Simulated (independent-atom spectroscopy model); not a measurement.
# SnAs: spectra and optical constants from atomic data

What would one expect for SnAs? Wanted: its electron mean free paths, its fluorescence spectrum, its X-ray refractive index and its attenuation of X-rays.

The COD entry's cell or inner coordinates are ideal or old and differ from later refinements, so a difference from it is no clean test against experiment.

Method: independent atoms, textbook formulas over atomic cross sections; no chemical shifts or fine structure; level and line energies, yields and scattering factors come from tables; computed with independent-atom spectroscopy model, version 2.

**1. Composition and density**

- formula: SnAs
- density: 7.014 g/cm³ (from a deposited cell)
- molar mass: 193.63 g/mol
- atoms per volume: 43.6 per nm³

```
element  atoms (%)  mass (%)
     Sn       50.0      61.3
     As       50.0      38.7
```

**2. Electron mean free paths**

Model: electron mean free paths: inelastic by TPP-2M with the stated gap parameter, elastic and transport from Dirac partial-wave cross sections of free atoms, attenuation length as the inelastic path times 1 - 0.738 albedo.

Given to the script:

```json
{
  "elements": ["Sn", "As"],
  "counts": [1, 1],
  "density": 7.014,
  "electron_energy": [100.0, 770.0, 1000.0, 1200.0, 1750.0, 5000.0, 8000.0, 10000.0],
  "valence_electrons": 9,
  "tpp_gap_parameter": 0.0
}
```

Units: density in g/cm³, electron_energy in eV, tpp_gap_parameter in eV.

**3. Fluorescence lines**

Model: primary fluorescence of a thick sample under monochromatic X-rays (Sherman equation, cascade cross sections of xraylib); no secondary enhancement or detector response; lines over 1 keV and 0.3 percent, close pairs merged; depth is the 1/e depth of the way in and out.

Given to the script:

```json
{
  "elements": ["Sn", "As"],
  "counts": [1, 1],
  "density": 7.014,
  "photon_energy": 15.0,
  "incidence_angle": 90,
  "take_off_angle": 30
}
```

Units: density in g/cm³, photon_energy in keV, incidence_angle in degrees, take_off_angle in degrees.

**4. δ and β against photon energy**

Model: refractive index n = 1 - delta + i beta from Henke atomic scattering factors, independent atoms (rough under about 100 eV); 1/e length of the intensity, critical angle sqrt(2 delta) where beta is under 0.3 delta.

Given to the script:

```json
{
  "elements": ["Sn", "As"],
  "counts": [1, 1],
  "density": 7.014,
  "photon_energy": [91.84, 524.9, 967.0, 1253.6, 3320.0, 6403.8, 18600.0, 22162.9, 27200.0]
}
```

Units: density in g/cm³, photon_energy in eV.

**5. Attenuation of hard X-rays**

Model: mass attenuation by the mixture rule over the Elam, Ravel and Sieber tables (photoabsorption, coherent and incoherent scattering); narrow-beam half-value layer.

Given to the script:

```json
{
  "elements": ["Sn", "As"],
  "counts": [1, 1],
  "density": 7.014,
  "photon_energy": [12.1, 20, 31.4, 50, 80, 122.1, 140.5, 150, 315.0, 356]
}
```

Units: density in g/cm³, photon_energy in keV.

What does the calculation give? Wanted: free-electron plasmon energy; strongest fluorescence line; depth of that line.

**Answer**, as computed:

| quantity | value |
| --- | --- |
| inelastic path at 1000 eV | 2.12 nm |
| attenuation length there | 1.65 nm |
| free-electron plasmon energy | 16.4 eV |
| strongest fluorescence line | As Kα1+2, 10.53 keV |
| depth of that line | 5.89 μm |
| δ, β at 27200 eV | 1.65e-06, 3.26e-08 |
| 1/e length at 27200 eV | 111 μm |
| critical angle there | 0.104° |
| half-value layer at 12.10 and 356.0 keV | 0.00846 and 8.24 mm |

In words: Three attenuation lengths at 1000 eV make 4.9 nm, the depth that gives 95 % of the signal at normal exit. Above that the inelastic path grows about as energy to the power 0.81. With the gap parameter at zero the paths are too short if the compound is an insulator. The strongest feature of the fluorescence is As Kα1+2 at 10.53 keV. With 50 % of the atoms, As carries 98 % of the listed signal. From 91.84 to 27200 eV the 1/e length grows by a factor of 5800. Absorption leads at 150.0 keV and Compton scattering from 315.0 keV on. Bonding is absent from the model, so shifts and fine structure near edges are missing.
